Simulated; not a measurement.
# C4H11GaO: one molecule under many settings

How do the results and run time of C4H11GaO respond when the settings are drawn wide?

Program: an electronic-structure code, Gaussian basis. Level of theory: the settings change from run to run. These are calculated values, not measurements.

### 1 The molecule

The structure was relaxed beforehand with PBE0-D4 in a triple-zeta def2 set.

SMILES `C[C](C)([GaH2])CO`, 17 atoms, charge 0, spin multiplicity 1.

Atoms are counted from 1 here; the program's logs count them from 0.

Bond lengths: C1–C2 1.523 Å, C1–H7 1.093 Å, C1–H8 1.099 Å, C1–H9 1.093 Å, C2–C3 1.518 Å, C2–Ga4 2.028 Å, C2–C5 1.517 Å, C3–H10 1.093 Å, C3–H11 1.094 Å, C3–H12 1.099 Å, Ga4–H13 1.581 Å, Ga4–H14 1.573 Å, C5–O6 1.456 Å, C5–H15 1.098 Å, C5–H16 1.095 Å, O6–H17 0.961 Å. Angles: C2–C1–H7 111.3°, C2–C1–H8 111.1°, C2–C1–H9 112.0°, H7–C1–H8 107.3°, H7–C1–H9 107.2°, H8–C1–H9 107.7°, C1–C2–C3 111.0°, C1–C2–Ga4 111.8°, C1–C2–C5 110.8°, C3–C2–Ga4 117.8°, C3–C2–C5 111.7°, Ga4–C2–C5 92.3°, C2–C3–H10 110.9°, C2–C3–H11 112.1°, C2–C3–H12 111.7°, H10–C3–H11 107.5°, H10–C3–H12 106.6°, H11–C3–H12 107.7° and more.

Geometry (Å):

```
C    -1.2092   -0.8837   -0.7252
C    -0.1213   -0.2588    0.1377
C    -0.1551   -0.8225    1.5469
Ga    1.6651   -0.2104   -0.8205
C    -0.2341    1.2539    0.1352
O     0.5082    1.6693   -1.0461
H    -1.0605   -1.9613   -0.8332
H    -2.2031   -0.7334   -0.2800
H    -1.2283   -0.4577   -1.7320
H    -0.0268   -1.9081    1.5366
H     0.6347   -0.4042    2.1774
H    -1.1170   -0.6238    2.0405
H     2.9219    0.2694    0.0102
H     1.8399   -0.8259   -2.2574
H    -1.2605    1.6345    0.0559
H     0.2398    1.6828    1.0239
H     0.8063    2.5800   -0.9698
```

### 2 B2PLYP/def2-mTZVPP

Options: charge +1, multiplicity 2, finite nuclei.

Contents of in.yaml:

```yaml
crystal:
  periodic: [false, false, false]
  atoms:
    - {symbol: C, position_ang: [-1.209155, -0.883669, -0.725246]}
    - {symbol: C, position_ang: [-0.121264, -0.258789, 0.137725]}
    - {symbol: C, position_ang: [-0.155070, -0.822547, 1.546869]}
    - {symbol: Ga, position_ang: [1.665102, -0.210392, -0.820476]}
    - {symbol: C, position_ang: [-0.234061, 1.253893, 0.135172]}
    - {symbol: O, position_ang: [0.508219, 1.669310, -1.046089]}
    - {symbol: H, position_ang: [-1.060531, -1.961292, -0.833183]}
    - {symbol: H, position_ang: [-2.203134, -0.733407, -0.279994]}
    - {symbol: H, position_ang: [-1.228342, -0.457741, -1.731977]}
    - {symbol: H, position_ang: [-0.026757, -1.908143, 1.536550]}
    - {symbol: H, position_ang: [0.634683, -0.404235, 2.177351]}
    - {symbol: H, position_ang: [-1.117026, -0.623780, 2.040482]}
    - {symbol: H, position_ang: [2.921871, 0.269370, 0.010235]}
    - {symbol: H, position_ang: [1.839866, -0.825876, -2.257440]}
    - {symbol: H, position_ang: [-1.260492, 1.634495, 0.055864]}
    - {symbol: H, position_ang: [0.239774, 1.682815, 1.023948]}
    - {symbol: H, position_ang: [0.806308, 2.580006, -0.969799]}
basis:
  gaussian: {orbitals: def2-mTZVPP, nuclear_model: gaussian}
total_charge: 1
magnetization: {spin_polarized: true, initial_magnetization: 1}
hamiltonian: {xc: {name: B2PLYP}}
output: {forces: true}
```

Started as:

```bash
$ dft run in.yaml --threads 2 --pin off --events-out ev --progress --plain --max-ram 32768MiB --backend cpu
```

Log, shortened:

```text
Functional definition: B2PLYP
  name "B2PLYP"
  cite "Grimme, J. Chem. Phys. 124, 034108 (2006) doi:10.1063/1.2148954"
  cite "Becke, Phys. Rev. A 38, 3098 (1988) doi:10.1103/PhysRevA.38.3098"
  cite "Lee, Yang & Parr, Phys. Rev. B 37, 785 (1988) doi:10.1103/PhysRevB.37.785"
[...]
1779 factors; integrals over basis functions are off by at most 1.4e-3 eV
[...]
mean field -58719.73338758 eV, -2157.9104003288 hartree, gradient 1.9e-6 eV, S^2 0.756692; 2 other end points of the search recorded, 0 dependent functions left out
14 core orbitals not correlated: weight in the atoms' cores, before any rotation towards them, 1.000 or more for the frozen orbitals, at most 0.000 for the correlated occupied ones
reference -58719.73357211 eV, -2157.9104071101 hartree; 23, 22 occupied and 154, 155 virtual orbitals, 1779 factors
second order -33.00366395 eV of doubles, -0.00000000 eV of singles
[...]
Total energy: -58728.64456138 eV, -2158.2378799255 hartree
Atom 0 at    -1.209155    -0.883669    -0.725246 Å, force     0.968022    -0.613857    -1.138876 eV/Å
Atom 1 at    -0.121264    -0.258789     0.137725 Å, force    -4.828622    -0.053917     2.402703 eV/Å
Atom 2 at    -0.155070    -0.822547     1.546869 Å, force     1.330313    -0.454079    -0.134829 eV/Å
Atom 3 at     1.665102    -0.210392    -0.820476 Å, force     2.782998     0.711367    -1.784787 eV/Å
Atom 4 at    -0.234061     1.253893     0.135172 Å, force     1.015619     1.023620     0.088177 eV/Å
Atom 5 at     0.508219     1.669310    -1.046089 Å, force     0.080986    -0.580917    -0.155315 eV/Å
Atom 6 at    -1.060531    -1.961292    -0.833183 Å, force    -0.120945     0.040673     0.062914 eV/Å
Atom 7 at    -2.203134    -0.733407    -0.279994 Å, force     0.276882     0.144452     0.243396 eV/Å
Atom 8 at    -1.228342    -0.457741    -1.731977 Å, force    -0.084540     0.014193     0.089271 eV/Å
Atom 9 at    -0.026757    -1.908143     1.536550 Å, force    -0.130439     0.040686     0.030729 eV/Å
Atom 10 at     0.634683    -0.404235     2.177351 Å, force    -0.137845     0.023287     0.004835 eV/Å
Atom 11 at    -1.117026    -0.623780     2.040482 Å, force    -0.013823     0.156262    -0.300806 eV/Å
Atom 12 at     2.921871     0.269370     0.010235 Å, force    -0.630813    -0.139971     0.360917 eV/Å
Atom 13 at     1.839866    -0.825876    -2.257440 Å, force    -0.613257    -0.112723     0.336457 eV/Å
Atom 14 at    -1.260492     1.634495     0.055864 Å, force     0.012698    -0.482959     0.026775 eV/Å
Atom 15 at     0.239774     1.682815     1.023948 Å, force    -0.071316    -0.034062    -0.093046 eV/Å
Atom 16 at     0.806308     2.580006    -0.969799 Å, force     0.164082     0.317946    -0.038513 eV/Å
Dipole moment:    -0.446210     0.274161     0.400509 e Å
```

It took 58 s on 2 threads of AMD EPYC 7R13, shared host; peak memory 1.1 GiB.

Largest force 5.394 eV/Å, ⟨S²⟩ 0.757.

### 3 B3LYP5/6-31G*

This run has high accuracy.

Edit in.yaml of step 2 so:

```diff
@@ -21,6 +21,5 @@
 basis:
-  gaussian: {orbitals: def2-mTZVPP, nuclear_model: gaussian}
-total_charge: 1
-magnetization: {spin_polarized: true, initial_magnetization: 1}
-hamiltonian: {xc: {name: B2PLYP}}
+  gaussian: {orbitals: "6-31G*"}
+hamiltonian: {xc: {name: B3LYP5}}
+accuracy: high
 output: {forces: true}
```

Same command.

Log, shortened:

```text
Functional definition: B3LYP5
  name "B3LYP5"
  cite "Stephens, Devlin, Chabalowski & Frisch, J. Phys. Chem. 98, 11623 (1994) doi:10.1021/j100096a001"
  cite "Becke, Phys. Rev. A 38, 3098 (1988) doi:10.1103/PhysRevA.38.3098"
  cite "Lee, Yang & Parr, Phys. Rev. B 37, 785 (1988) doi:10.1103/PhysRevB.37.785"
  cite "Vosko, Wilk & Nusair, Can. J. Phys. 58, 1200 (1980) doi:10.1139/p80-159"
[...]
3157 factors; integrals over basis functions are off by at most 4.8e-9 eV
[...]
mean field -58738.28091078 eV, -2158.5920092344 hartree, gradient 9.2e-8 eV, S^2 0.000000; 0 other end points of the search recorded, 0 dependent functions left out
[...]
reference -58738.28095996 eV, -2158.5920110416 hartree; 37, 37 occupied and 95, 95 virtual orbitals, 3157 factors
Total energy: -58738.28095996 eV, -2158.5920110416 hartree
[...]
Atom 7 at    -2.203134    -0.733407    -0.279994 Å, force    -0.133149     0.001972     0.027567 eV/Å
Atom 8 at    -1.228342    -0.457741    -1.731977 Å, force    -0.025542     0.036933    -0.109361 eV/Å
Atom 9 at    -0.026757    -1.908143     1.536550 Å, force     0.014041    -0.129560     0.021455 eV/Å
Atom 10 at     0.634683    -0.404235     2.177351 Å, force     0.080829     0.037508     0.091606 eV/Å
Atom 11 at    -1.117026    -0.623780     2.040482 Å, force    -0.102673     0.008446     0.085242 eV/Å
Atom 12 at     2.921871     0.269370     0.010235 Å, force     0.097335     0.022218     0.042031 eV/Å
Atom 13 at     1.839866    -0.825876    -2.257440 Å, force     0.033326    -0.040712    -0.093939 eV/Å
Atom 14 at    -1.260492     1.634495     0.055864 Å, force    -0.088794     0.072001     0.007080 eV/Å
Atom 15 at     0.239774     1.682815     1.023948 Å, force     0.024573     0.079155     0.078812 eV/Å
Atom 16 at     0.806308     2.580006    -0.969799 Å, force     0.177679     0.435209     0.035582 eV/Å
Dipole moment:    -0.271052     0.480245     0.230732 e Å
```

Wall time 16 s (2 threads of AMD EPYC 7R13, shared host); peak memory 0.77 GiB.

Largest force 0.471 eV/Å, dipole 2.87 D.

### 4 BHLYP/aug-pcseg-2

Set apart from the defaults: finite nuclei, D4 dispersion.

Edit in.yaml of step 3 so:

```diff
@@ -21,5 +21,3 @@
 basis:
-  gaussian: {orbitals: "6-31G*"}
-hamiltonian: {xc: {name: B3LYP5}}
-accuracy: high
-output: {forces: true}
+  gaussian: {orbitals: aug-pcseg-2, nuclear_model: gaussian}
+hamiltonian: {xc: {name: BHLYP}, dispersion: d4}
```

Started as:

```bash
$ dft run in.yaml --threads 2 --pin off --events-out ev --progress --plain --max-ram 32768MiB --backend cuda --devices 0, --max-vram 18GiB
```

Log:

```text
Functional definition: BHLYP
  name "BHLYP"
  cite "Becke, J. Chem. Phys. 98, 1372 (1993) doi:10.1063/1.464304"
  cite "Becke, Phys. Rev. A 38, 3098 (1988) doi:10.1103/PhysRevA.38.3098"
  cite "Lee, Yang & Parr, Phys. Rev. B 37, 785 (1988) doi:10.1103/PhysRevB.37.785"
  parameter a = 0.5
  exchange = (1 - a)*b88_x + a*exact_x
  correlation = lyp_c
2335 factors; their error is unknown
mean field evaluation 1: about -58738.4503 eV, gradient 7.2e1 eV
mean field evaluation 2: about -58735.3788 eV, gradient 8.0e1 eV
mean field evaluation 4: about -58750.2009 eV, gradient 3.5e0 eV
mean field evaluation 8: about -58750.2273 eV, gradient 5.7e-2 eV
mean field evaluation 16: about -58750.6275 eV, gradient 1.2e-4 eV
mean field -58750.62745201 eV, -2159.0457362558 hartree, gradient 2.6e-5 eV, S^2 0.000000; 0 other end points of the search recorded, 0 dependent functions left out
reference -58750.62771501 eV, -2159.0457459210 hartree; 37, 37 occupied and 505, 505 virtual orbitals, 2335 factors
Total energy: -58751.13698699 eV, -2159.0644613208 hartree
```

It took 6 s on 1 × H100 (card shared with other runs) with 2 threads of AMD EPYC 7R13, shared host; peak host memory 1.1 GiB.

### 5 B3LYP5/pcseg-2

This run has atoms shaken by 0.03 Å.

Contents of in.yaml:

```yaml
crystal:
  periodic: [false, false, false]
  atoms:
    - {symbol: C, position_ang: [-1.218619, -0.851897, -0.743948]}
    - {symbol: C, position_ang: [-0.119960, -0.192228, 0.191149]}
    - {symbol: C, position_ang: [-0.155721, -0.824552, 1.570683]}
    - {symbol: Ga, position_ang: [1.683748, -0.213394, -0.770119]}
    - {symbol: C, position_ang: [-0.250345, 1.256929, 0.116863]}
    - {symbol: O, position_ang: [0.498559, 1.632954, -1.036115]}
    - {symbol: H, position_ang: [-1.059377, -1.927257, -0.837916]}
    - {symbol: H, position_ang: [-2.220491, -0.750788, -0.278811]}
    - {symbol: H, position_ang: [-1.254598, -0.417541, -1.749520]}
    - {symbol: H, position_ang: [0.019889, -1.955195, 1.544414]}
    - {symbol: H, position_ang: [0.680076, -0.324990, 2.242353]}
    - {symbol: H, position_ang: [-1.114048, -0.654151, 2.018855]}
    - {symbol: H, position_ang: [2.909729, 0.307239, 0.004419]}
    - {symbol: H, position_ang: [1.841977, -0.810399, -2.289067]}
    - {symbol: H, position_ang: [-1.279085, 1.624427, 0.015129]}
    - {symbol: H, position_ang: [0.224343, 1.743265, 1.055320]}
    - {symbol: H, position_ang: [0.856499, 2.632420, -0.983774]}
basis:
  gaussian: {orbitals: pcseg-2}
hamiltonian: {xc: {name: B3LYP5}}
output: {forces: true}
```

The command is unchanged.

Log, shortened:

```text
Functional definition: B3LYP5
  name "B3LYP5"
  cite "Stephens, Devlin, Chabalowski & Frisch, J. Phys. Chem. 98, 11623 (1994) doi:10.1021/j100096a001"
  cite "Becke, Phys. Rev. A 38, 3098 (1988) doi:10.1103/PhysRevA.38.3098"
  cite "Lee, Yang & Parr, Phys. Rev. B 37, 785 (1988) doi:10.1103/PhysRevB.37.785"
  cite "Vosko, Wilk & Nusair, Can. J. Phys. 58, 1200 (1980) doi:10.1139/p80-159"
[...]
1763 factors; their error is unknown
[...]
mean field -58749.21595612 eV, -2158.9938647385 hartree, gradient 3.0e-5 eV, S^2 0.000000; 0 other end points of the search recorded, 0 dependent functions left out
[...]
reference -58749.21629776 eV, -2158.9938772937 hartree; 37, 37 occupied and 310, 310 virtual orbitals, 1763 factors
Total energy: -58749.21629776 eV, -2158.9938772937 hartree
Atom 0 at    -1.218619    -0.851897    -0.743948 Å, force     0.095902     0.041645     0.815807 eV/Å
[...]
Atom 7 at    -2.220491    -0.750788    -0.278811 Å, force     0.285702     0.146726    -0.190756 eV/Å
Atom 8 at    -1.254598    -0.417541    -1.749520 Å, force     0.082536    -0.037882     0.234338 eV/Å
Atom 9 at     0.019889    -1.955195     1.544414 Å, force    -0.150545     1.558499     0.008148 eV/Å
Atom 10 at     0.680076    -0.324990     2.242353 Å, force    -1.653892    -1.129839    -1.058239 eV/Å
Atom 11 at    -1.114048    -0.654151     2.018855 Å, force    -0.625908     0.025574     0.633105 eV/Å
Atom 12 at     2.909729     0.307239     0.004419 Å, force     0.482090     0.095353     0.284253 eV/Å
Atom 13 at     1.841977    -0.810399    -2.289067 Å, force    -0.049956     0.178911     0.780007 eV/Å
Atom 14 at    -1.279085     1.624427     0.015129 Å, force     0.041251     0.086707     0.059460 eV/Å
Atom 15 at     0.224343     1.743265     1.055320 Å, force    -0.756243    -0.555092    -1.302551 eV/Å
Atom 16 at     0.856499     2.632420    -0.983774 Å, force    -1.332960    -3.377718    -0.163433 eV/Å
Dipole moment:    -0.223638     0.442077     0.230531 e Å
```

Run time: 8.5 s. Hardware: 1 × H100 (card shared with other runs) with 2 threads of AMD EPYC 7R13, shared host; peak host memory 0.92 GiB.

Largest force 4.450 eV/Å, dipole 2.62 D.

### 6 B2PLYP/def2-mTZVPP

Options: a grid of angular degree 47.

Contents of in.yaml:

```yaml
crystal:
  periodic: [false, false, false]
  atoms:
    - {symbol: C, position_ang: [-1.209155, -0.883669, -0.725246]}
    - {symbol: C, position_ang: [-0.121264, -0.258789, 0.137725]}
    - {symbol: C, position_ang: [-0.155070, -0.822547, 1.546869]}
    - {symbol: Ga, position_ang: [1.665102, -0.210392, -0.820476]}
    - {symbol: C, position_ang: [-0.234061, 1.253893, 0.135172]}
    - {symbol: O, position_ang: [0.508219, 1.669310, -1.046089]}
    - {symbol: H, position_ang: [-1.060531, -1.961292, -0.833183]}
    - {symbol: H, position_ang: [-2.203134, -0.733407, -0.279994]}
    - {symbol: H, position_ang: [-1.228342, -0.457741, -1.731977]}
    - {symbol: H, position_ang: [-0.026757, -1.908143, 1.536550]}
    - {symbol: H, position_ang: [0.634683, -0.404235, 2.177351]}
    - {symbol: H, position_ang: [-1.117026, -0.623780, 2.040482]}
    - {symbol: H, position_ang: [2.921871, 0.269370, 0.010235]}
    - {symbol: H, position_ang: [1.839866, -0.825876, -2.257440]}
    - {symbol: H, position_ang: [-1.260492, 1.634495, 0.055864]}
    - {symbol: H, position_ang: [0.239774, 1.682815, 1.023948]}
    - {symbol: H, position_ang: [0.806308, 2.580006, -0.969799]}
basis:
  gaussian: {orbitals: def2-mTZVPP, final_grid: {core_spheres: 20, valence_spheres: 16, degree: 47}}
hamiltonian: {xc: {name: B2PLYP}}
output: {forces: true}
```

Started as:

```bash
$ dft run in.yaml --threads 2 --pin off --events-out ev --progress --plain --max-ram 32768MiB --backend cpu
```

Log, shortened:

```text
Functional definition: B2PLYP
  name "B2PLYP"
  cite "Grimme, J. Chem. Phys. 124, 034108 (2006) doi:10.1063/1.2148954"
  cite "Becke, Phys. Rev. A 38, 3098 (1988) doi:10.1103/PhysRevA.38.3098"
  cite "Lee, Yang & Parr, Phys. Rev. B 37, 785 (1988) doi:10.1103/PhysRevB.37.785"
[...]
1779 factors; integrals over basis functions are off by at most 1.4e-3 eV
[...]
mean field -58728.17132339 eV, -2158.2204887502 hartree, gradient 2.1e-6 eV, S^2 0.000000; 0 other end points of the search recorded, 0 dependent functions left out
14 core orbitals not correlated: weight in the atoms' cores, before any rotation towards them, 1.000 or more for the frozen orbitals, at most 0.000 for the correlated occupied ones
reference -58728.17151277 eV, -2158.2204957100 hartree; 23, 23 occupied and 154, 154 virtual orbitals, 1779 factors
second order -33.98468539 eV of doubles, -0.00000000 eV of singles
[...]
Atom 7 at    -2.203134    -0.733407    -0.279994 Å, force     0.053599    -0.013105    -0.029711 eV/Å
Atom 8 at    -1.228342    -0.457741    -1.731977 Å, force    -0.001318    -0.021925     0.049982 eV/Å
Atom 9 at    -0.026757    -1.908143     1.536550 Å, force    -0.002617     0.057719     0.001646 eV/Å
Atom 10 at     0.634683    -0.404235     2.177351 Å, force    -0.043085    -0.027406    -0.032814 eV/Å
Atom 11 at    -1.117026    -0.623780     2.040482 Å, force     0.056054    -0.007470    -0.021877 eV/Å
Atom 12 at     2.921871     0.269370     0.010235 Å, force    -0.081260    -0.041576    -0.063054 eV/Å
Atom 13 at     1.839866    -0.825876    -2.257440 Å, force    -0.001773     0.041480     0.091524 eV/Å
Atom 14 at    -1.260492     1.634495     0.055864 Å, force     0.077859    -0.004909    -0.005545 eV/Å
Atom 15 at     0.239774     1.682815     1.023948 Å, force    -0.022278     0.008284    -0.077457 eV/Å
Atom 16 at     0.806308     2.580006    -0.969799 Å, force     0.068417     0.159013    -0.006515 eV/Å
Dipole moment:    -0.244645     0.444513     0.225815 e Å
```

Run time: 35 s. Hardware: 2 threads of AMD EPYC 7R13, shared host; peak memory 0.73 GiB.

Largest force 0.662 eV/Å, dipole 2.67 D.

### 7 r2SCAN0/aug-cc-pVTZ

Options: multiplicity 3, atoms shaken by 0.03 Å, the search for lower states set to off.

Contents of in.yaml:

```yaml
crystal:
  periodic: [false, false, false]
  atoms:
    - {symbol: C, position_ang: [-1.185910, -0.874921, -0.691780]}
    - {symbol: C, position_ang: [-0.091953, -0.243288, 0.211597]}
    - {symbol: C, position_ang: [-0.094447, -0.842540, 1.521509]}
    - {symbol: Ga, position_ang: [1.696803, -0.183312, -0.789851]}
    - {symbol: C, position_ang: [-0.207656, 1.240914, 0.088578]}
    - {symbol: O, position_ang: [0.457337, 1.679277, -1.012334]}
    - {symbol: H, position_ang: [-1.073928, -1.914499, -0.764482]}
    - {symbol: H, position_ang: [-2.203629, -0.725082, -0.298910]}
    - {symbol: H, position_ang: [-1.244055, -0.443084, -1.725698]}
    - {symbol: H, position_ang: [0.023025, -1.896046, 1.492674]}
    - {symbol: H, position_ang: [0.606493, -0.356383, 2.113706]}
    - {symbol: H, position_ang: [-1.142395, -0.655027, 2.029925]}
    - {symbol: H, position_ang: [2.965576, 0.273611, 0.010044]}
    - {symbol: H, position_ang: [1.878115, -0.809423, -2.250563]}
    - {symbol: H, position_ang: [-1.297833, 1.572309, 0.053062]}
    - {symbol: H, position_ang: [0.226829, 1.712309, 1.075560]}
    - {symbol: H, position_ang: [0.785254, 2.546949, -0.963521]}
basis:
  gaussian: {orbitals: aug-cc-pVTZ}
magnetization: {spin_polarized: true, initial_magnetization: 2}
hamiltonian: {xc: {name: r2SCAN0}}
scf: {lower_state_search: off}
output: {forces: true}
```

Started as:

```bash
$ dft run in.yaml --threads 2 --pin off --events-out ev --progress --plain --max-ram 32768MiB --backend cuda --devices 0, --max-vram 18GiB
```

Log, shortened:

```text
Functional definition: r2SCAN0
  name "r2SCAN0"
  cite "Bursch, Neugebauer, Ehlert & Grimme, J. Chem. Phys. 156, 134105 (2022) doi:10.1063/5.0086040"
  cite "Furness, Kaplan, Ning, Perdew & Sun, J. Phys. Chem. Lett. 11, 8208 (2020) doi:10.1021/acs.jpclett.0c02405"
  cite "Furness, Kaplan, Ning, Perdew & Sun, J. Phys. Chem. Lett. 11, 9248 (2020) doi:10.1021/acs.jpclett.0c03077"
  parent r2scan
[...]
2190 factors; their error is unknown
[...]
mean field -58745.21835229 eV, -2158.8469555074 hartree, gradient 3.2e-6 eV, S^2 2.008277; 0 other end points of the search recorded, 0 dependent functions left out
[...]
reference -58745.21840295 eV, -2158.8469573691 hartree; 38, 36 occupied and 504, 506 virtual orbitals, 2190 factors
Total energy: -58745.21840295 eV, -2158.8469573691 hartree
Atom 0 at    -1.185910    -0.874921    -0.691780 Å, force     0.346129     1.274653    -1.172101 eV/Å
[...]
Atom 9 at     0.023025    -1.896046     1.492674 Å, force     0.322316    -0.869909     0.012030 eV/Å
Atom 10 at     0.606493    -0.356383     2.113706 Å, force     1.332192     0.410274     1.414039 eV/Å
Atom 11 at    -1.142395    -0.655027     2.029925 Å, force     1.723584    -0.193867    -1.017838 eV/Å
Atom 12 at     2.965576     0.273611     0.010044 Å, force    -0.571124     0.285332     0.388897 eV/Å
Atom 13 at     1.878115    -0.809423    -2.250563 Å, force    -0.730964     0.373712     0.453670 eV/Å
Atom 14 at    -1.297833     1.572309     0.053062 Å, force     1.117543    -0.692705     0.039720 eV/Å
Atom 15 at     0.226829     1.712309     1.075560 Å, force    -0.675977    -0.695023    -1.801594 eV/Å
Atom 16 at     0.785254     2.546949    -0.963521 Å, force     0.649806     1.803533     0.291822 eV/Å
Dipole moment:    -1.068960     0.343542     0.542508 e Å
Checks for a lower state left out: stability, starts, cluster_reference, orbital_swaps, neighbouring_geometries, increment
```

It took 11 s on 1 × H100 (card shared with other runs) with 2 threads of AMD EPYC 7R13, shared host; peak host memory 1.3 GiB.

Largest force 5.343 eV/Å, dipole 5.99 D, ⟨S²⟩ 2.008.

[end of part 1 of 2]
